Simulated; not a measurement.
# GaLi− (doublet): wave-function methods side by side at distance Ga1–Li2 = 7.617 Å, aug-cc-pVDZ, part 2 of 2

Gaussian basis; aug-cc-pVDZ, core rule «outside noble gas», up to 15 orbitals frozen. Earlier steps stand in the parts before.

## Step 4: CCSD(T) on UHF

Input file in.yaml:

```yaml
crystal:
  periodic: [false, false, false]
  atoms:
    - {symbol: Ga, position_ang: [0.000000, 0.000000, 0.000000]}
    - {symbol: Li, position_ang: [0.000000, 0.000000, 7.617000]}
basis:
  gaussian: {orbitals: aug-cc-pVDZ}
total_charge: -1
magnetization: {spin_polarized: true, initial_magnetization: 1}
correlation: {method: ccsd_t, electrons: outside_noble_gas}
output: {forces: true}
```

Launch:

```bash
$ dft run in.yaml --threads 1 --pin off --events-out ev --progress --plain --max-ram 2393MiB
```

What it wrote:

```text
Functional definition: HF
  name "HF"
  cite "Fock, Z. Phys. 61, 126 (1930) doi:10.1007/BF01340294"
  parent pbe
  exchange = exact_x
  correlation = 0
608 factors; integrals over basis functions are off by at most 1.8e-4 eV
mean field evaluation 1: about -52529.2057 eV, gradient 6.7e0 eV
mean field evaluation 2: about -52529.3070 eV, gradient 6.6e0 eV
mean field evaluation 4: about -52525.3256 eV, gradient 1.1e1 eV
mean field evaluation 8: about -52534.7978 eV, gradient 4.9e-1 eV
mean field evaluation 16: about -52534.8971 eV, gradient 3.3e-2 eV
mean field evaluation 32: about -52535.0138 eV, gradient 5.2e-5 eV
mean field evaluation 64: about -52534.9121 eV, gradient 1.7e-1 eV
mean field evaluation 96: about -52534.8968 eV, gradient 2.7e-2 eV
mean field evaluation 128: about -52535.0043 eV, gradient 1.5e-1 eV
mean field evaluation 160: about -52535.0098 eV, gradient 1.6e-1 eV
mean field evaluation 192: about -52534.8804 eV, gradient 3.0e-1 eV
mean field evaluation 224: about -52534.9934 eV, gradient 1.9e-5 eV
mean field evaluation 256: about -52535.0248 eV, gradient 2.2e-3 eV
mean field evaluation 288: about -52534.9921 eV, gradient 1.1e-1 eV
mean field evaluation 320: about -52535.0078 eV, gradient 1.6e-1 eV
mean field evaluation 352: about -52533.6852 eV, gradient 3.2e0 eV
mean field evaluation 384: about -52535.0229 eV, gradient 1.4e-1 eV
mean field evaluation 416: about -52534.1373 eV, gradient 3.2e-1 eV
mean field evaluation 448: about -52534.9613 eV, gradient 4.1e-1 eV
mean field evaluation 480: about -52534.9928 eV, gradient 2.6e-2 eV
mean field evaluation 512: about -52534.6449 eV, gradient 2.0e0 eV
mean field evaluation 544: about -52534.7243 eV, gradient 1.3e0 eV
mean field evaluation 576: about -52535.0134 eV, gradient 3.6e-2 eV
mean field evaluation 608: about -52532.0082 eV, gradient 4.5e0 eV
mean field evaluation 640: about -52534.8990 eV, gradient 1.7e-1 eV
mean field evaluation 672: about -52534.8033 eV, gradient 1.2e-1 eV
mean field evaluation 704: about -52534.8050 eV, gradient 1.1e-1 eV
mean field evaluation 736: about -52534.8016 eV, gradient 1.1e-1 eV
mean field evaluation 768: about -52535.0245 eV, gradient 2.5e-2 eV
mean field evaluation 800: about -52534.7980 eV, gradient 1.9e-3 eV
mean field evaluation 832: about -52534.7689 eV, gradient 4.7e-1 eV
mean field evaluation 864: about -52534.9956 eV, gradient 1.4e-2 eV
mean field evaluation 896: about -52534.9934 eV, gradient 6.2e-4 eV
mean field evaluation 928: about -52534.7149 eV, gradient 2.7e-1 eV
mean field evaluation 960: about -52534.6903 eV, gradient 1.1e0 eV
mean field evaluation 992: about -52534.6485 eV, gradient 6.4e-1 eV
mean field evaluation 1024: about -52534.7741 eV, gradient 3.4e-1 eV
mean field evaluation 1056: about -52534.8719 eV, gradient 1.8e-1 eV
mean field evaluation 1088: about -52534.6214 eV, gradient 1.3e-3 eV
mean field evaluation 1120: about -52534.6896 eV, gradient 1.1e-1 eV
mean field evaluation 1152: about -52534.6869 eV, gradient 1.3e-1 eV
mean field evaluation 1184: about -52534.7882 eV, gradient 6.9e-2 eV
mean field evaluation 1216: about -52534.5652 eV, gradient 3.9e-3 eV
mean field evaluation 1248: about -52534.7180 eV, gradient 2.6e-1 eV
mean field evaluation 1280: about -52534.6825 eV, gradient 2.5e-1 eV
mean field evaluation 1312: about -52534.6502 eV, gradient 2.1e-1 eV
mean field evaluation 1344: about -52534.6403 eV, gradient 5.7e-1 eV
mean field evaluation 1376: about -52532.8004 eV, gradient 3.3e0 eV
mean field evaluation 1408: about -52534.0883 eV, gradient 1.3e-3 eV
mean field evaluation 1440: about -52534.5913 eV, gradient 7.8e-1 eV
mean field evaluation 1472: about -52533.8226 eV, gradient 1.8e0 eV
mean field evaluation 1504: about -52533.3142 eV, gradient 6.8e-1 eV
mean field evaluation 1536: about -52533.2265 eV, gradient 1.7e-1 eV
mean field evaluation 1568: about -52533.2149 eV, gradient 2.9e-1 eV
mean field evaluation 1600: about -52533.2369 eV, gradient 2.3e-1 eV
mean field evaluation 1632: about -52532.1913 eV, gradient 6.7e0 eV
mean field evaluation 1664: about -52532.1151 eV, gradient 5.7e0 eV
mean field evaluation 1696: about -52533.0336 eV, gradient 3.2e0 eV
mean field evaluation 1728: about -52532.4318 eV, gradient 4.9e0 eV
mean field evaluation 1760: about -52531.9337 eV, gradient 4.9e0 eV
mean field evaluation 1792: about -52534.9018 eV, gradient 3.4e-3 eV
mean field evaluation 1824: about -52534.5652 eV, gradient 2.9e-4 eV
mean field -52535.02478637 eV, -1930.6265513802 hartree, gradient 2.9e-6 eV, S^2 1.740278; 42 other end points of the search recorded, 0 dependent functions left out
determinant -52535.02478637 eV, -1930.6265513802 hartree, with singles and doubles -52536.58816529 eV, -1930.6840044958 hartree
determinant -52535.01382241 eV, -1930.6261484623 hartree, with singles and doubles -52536.78456377 eV, -1930.6912220069 hartree
determinant -52535.00806245 eV, -1930.6259367877 hartree, with singles and doubles -52536.69831579 eV, -1930.6880524521 hartree
determinant -52534.99563730 eV, -1930.6254801717 hartree, with singles and doubles -52536.49838866 eV, -1930.6807052655 hartree
determinant -52534.99340913 eV, -1930.6253982880 hartree, with singles and doubles -52536.80107901 eV, -1930.6918289309 hartree
determinant -52534.91247017 eV, -1930.6224238361 hartree, with singles and doubles -52536.75523155 eV, -1930.6901440677 hartree
determinant -52534.91023538 eV, -1930.6223417093 hartree, with singles and doubles -52536.84690902 eV, -1930.6935131527 hartree
determinant -52534.90215347 eV, -1930.6220447044 hartree, with singles and doubles -52536.75008623 eV, -1930.6899549806 hartree
determinant -52534.89683679 eV, -1930.6218493201 hartree, with singles and doubles -52536.85570919 eV, -1930.6938365529 hartree
determinant -52534.83986795 eV, -1930.6197557538 hartree, with singles and doubles -52536.78529138 eV, -1930.6912487460 hartree
determinant -52534.82942581 eV, -1930.6193720120 hartree, with singles and doubles -52536.78888462 eV, -1930.6913807951 hartree
determinant -52534.79802396 eV, -1930.6182180156 hartree, with singles and doubles -52536.34767194 eV, -1930.6751665285 hartree
determinant -52534.77078212 eV, -1930.6172168963 hartree, with singles and doubles -52536.30708303 eV, -1930.6736749135 hartree
determinant -52534.62965759 eV, -1930.6120306654 hartree, with singles and doubles -52535.98002124 eV, -1930.6616556142 hartree
determinant -52534.62135679 eV, -1930.6117256165 hartree, with singles and doubles -52535.94128655 eV, -1930.6602321407 hartree
determinant -52534.56517722 eV, -1930.6096610556 hartree, with singles and doubles -52535.97800142 eV, -1930.6615813873 hartree
determinant -52534.15104115 eV, -1930.5944418357 hartree, with singles and doubles -52536.12577508 eV, -1930.6670119690 hartree
determinant -52534.08833577 eV, -1930.5921374555 hartree, with singles and doubles -52536.00906764 eV, -1930.6627230497 hartree
determinant -52535.02478637 eV, -1930.6265513802 hartree, with singles and doubles -52536.58014600 eV, -1930.6837097924 hartree
determinant -52535.01382241 eV, -1930.6261484623 hartree, with singles and doubles -52536.78058066 eV, -1930.6910756305 hartree
determinant -52535.00806245 eV, -1930.6259367877 hartree, with singles and doubles -52536.70907342 eV, -1930.6884477879 hartree
determinant -52534.99563730 eV, -1930.6254801717 hartree, with singles and doubles -52536.50117814 eV, -1930.6808077773 hartree
determinant -52534.99340913 eV, -1930.6253982880 hartree, with singles and doubles -52536.79402511 eV, -1930.6915697048 hartree
determinant -52534.91247017 eV, -1930.6224238361 hartree, with singles and doubles -52536.74455760 eV, -1930.6897518075 hartree
determinant -52534.91023538 eV, -1930.6223417093 hartree, with singles and doubles -52536.83423737 eV, -1930.6930474781 hartree
determinant -52534.90215347 eV, -1930.6220447044 hartree, with singles and doubles -52536.74336683 eV, -1930.6897080474 hartree
determinant -52534.89683679 eV, -1930.6218493201 hartree, with singles and doubles -52536.84090258 eV, -1930.6932924200 hartree
determinant -52534.83986795 eV, -1930.6197557538 hartree, with singles and doubles -52536.77234567 eV, -1930.6907730002 hartree
determinant -52534.82942581 eV, -1930.6193720120 hartree, with singles and doubles -52536.77368366 eV, -1930.6908221705 hartree
determinant -52534.79802396 eV, -1930.6182180156 hartree, with singles and doubles -52536.34759579 eV, -1930.6751637299 hartree
determinant -52534.77078212 eV, -1930.6172168963 hartree, with singles and doubles -52536.31229388 eV, -1930.6738664085 hartree
determinant -52534.62965759 eV, -1930.6120306654 hartree, with singles and doubles -52535.98959234 eV, -1930.6620073459 hartree
determinant -52534.62135679 eV, -1930.6117256165 hartree, with singles and doubles -52535.94868777 eV, -1930.6605041307 hartree
determinant -52534.56517722 eV, -1930.6096610556 hartree, with singles and doubles -52535.97756671 eV, -1930.6615654119 hartree
determinant -52535.02478637 eV, -1930.6265513802 hartree, with singles and doubles -52536.70478664 eV, -1930.6882902516 hartree
determinant -52535.01382241 eV, -1930.6261484623 hartree, with singles and doubles -52536.83279431 eV, -1930.6929944465 hartree
determinant -52535.00806245 eV, -1930.6259367877 hartree, with singles and doubles -52536.80991091 eV, -1930.6921534971 hartree
determinant -52534.99563730 eV, -1930.6254801717 hartree, with singles and doubles -52536.50079958 eV, -1930.6807938653 hartree
determinant -52534.99340913 eV, -1930.6253982880 hartree, with singles and doubles -52536.83654229 eV, -1930.6931321823 hartree
determinant -52534.91247017 eV, -1930.6224238361 hartree, with singles and doubles -52536.77136345 eV, -1930.6907369040 hartree
determinant -52534.91023538 eV, -1930.6223417093 hartree, with singles and doubles -52536.83871724 eV, -1930.6932121104 hartree
determinant -52534.90215347 eV, -1930.6220447044 hartree, with singles and doubles -52536.77106821 eV, -1930.6907260544 hartree
determinant -52534.89683679 eV, -1930.6218493201 hartree, with singles and doubles -52536.83951926 eV, -1930.6932415840 hartree
determinant -52534.83986795 eV, -1930.6197557538 hartree, with singles and doubles -52536.77138358 eV, -1930.6907376438 hartree
determinant -52534.82942581 eV, -1930.6193720120 hartree, with singles and doubles -52536.77137346 eV, -1930.6907372722 hartree
determinant -52534.79802396 eV, -1930.6182180156 hartree, with singles and doubles -52536.35677479 eV, -1930.6755010517 hartree
determinant -52534.77078212 eV, -1930.6172168963 hartree, with singles and doubles -52536.32152496 eV, -1930.6742056446 hartree
15 core orbitals not correlated: weight in the atoms' cores, before any rotation towards them, 1.000 or more for the frozen orbitals, at most 0.000 for the correlated occupied ones
reference -52534.89683679 eV, -1930.6218493201 hartree; 3, 2 occupied and 41, 42 virtual orbitals, 608 factors
second order -1.25074916 eV of doubles, -0.00000000 eV of singles
cycle   1  -1.94268361 eV  change   -1.1e-6 eV  update   6.2e-6
cycle   2  -1.94268403 eV  change   -4.2e-7 eV  update   2.8e-6
cycle   3  -1.94268416 eV  change   -1.4e-7 eV  update   2.0e-6
cycle   4  -1.94268415 eV  change    6.2e-9 eV  update   1.6e-6
cycle   5  -1.94268416 eV  change   -4.9e-9 eV  update   1.0e-6
cycle   6  -1.94268418 eV  change   -1.7e-8 eV  update   7.2e-7
cycle   7  -1.94268423 eV  change   -5.6e-8 eV  update   4.3e-7
perturbative correction -0.02331472 eV, -0.0008568001 hartree
the calculation of the forces begins
Total energy: -52536.86283574 eV, -1930.6940984490 hartree
Atom 0 at     0.000000     0.000000     0.000000 Å, force    -0.000000    -0.000000     0.035737 eV/Å
Atom 1 at     0.000000     0.000000     7.617000 Å, force     0.000000     0.000000    -0.035737 eV/Å
Dipole moment:     0.000000    -0.000000    -6.361577 e Å
```

Wall time 66 s (1 thread of Arm Neoverse V2, shared host).

From the report: ⟨S²⟩ of the determinant 0.766 (pure doublet: 0.75); correlation -1.9660 eV; T1 0.039; largest double amplitude 0.15.

## Step 5: The ladder

No level here is safe as a reference; RCCSD(T) serves as a yardstick only. Rows without a time come out of other runs: HF, MP2 and CCSD of CCSD(T), CCSDT of CCSDT(Q). The times of RCCSD(T), UCCSD(T) include forces.

Differences are taken before rounding.

| method | energy from the lowest ROHF (meV) | from RCCSD(T) (meV) | time |
| --- | --- | --- | --- |
| ROHF | 0.0 | +2044.7 |  |
| RMP2 | -1331.2 | +713.5 |  |
| UMP2 | -1332.3 | +712.3 |  |
| RCCSD | -2018.8 | +25.9 |  |
| UCCSD | -2024.3 | +20.4 |  |
| RCCSD(T) | -2044.7 | 0 | 33 s |
| UCCSD(T) | -2047.6 | -2.9 | 66 s |

Left out of the table: UHF (another determinant or state than the rows shown).

## Step 6: Summary of results

What follows sums up all 2 parts.

```
                    quantity       value
RCCSD(T) from the ROHF energy  -2.0447 eV
          RMP2 from RCCSD(T)  +713.5 meV
          UMP2 from RCCSD(T)  +712.3 meV
         RCCSD from RCCSD(T)   +25.9 meV
      UCCSD(T) from RCCSD(T)    -2.9 meV
               T1 diagnostic       0.040
```

**Reading.** UCCSD(T) lands -2.9 meV from the yardstick (0.1 % of the correlation energy). Coupled cluster took another determinant than the lowest Hartree-Fock one. Warnings: spin contamination; coupled cluster took another determinant than the lowest.
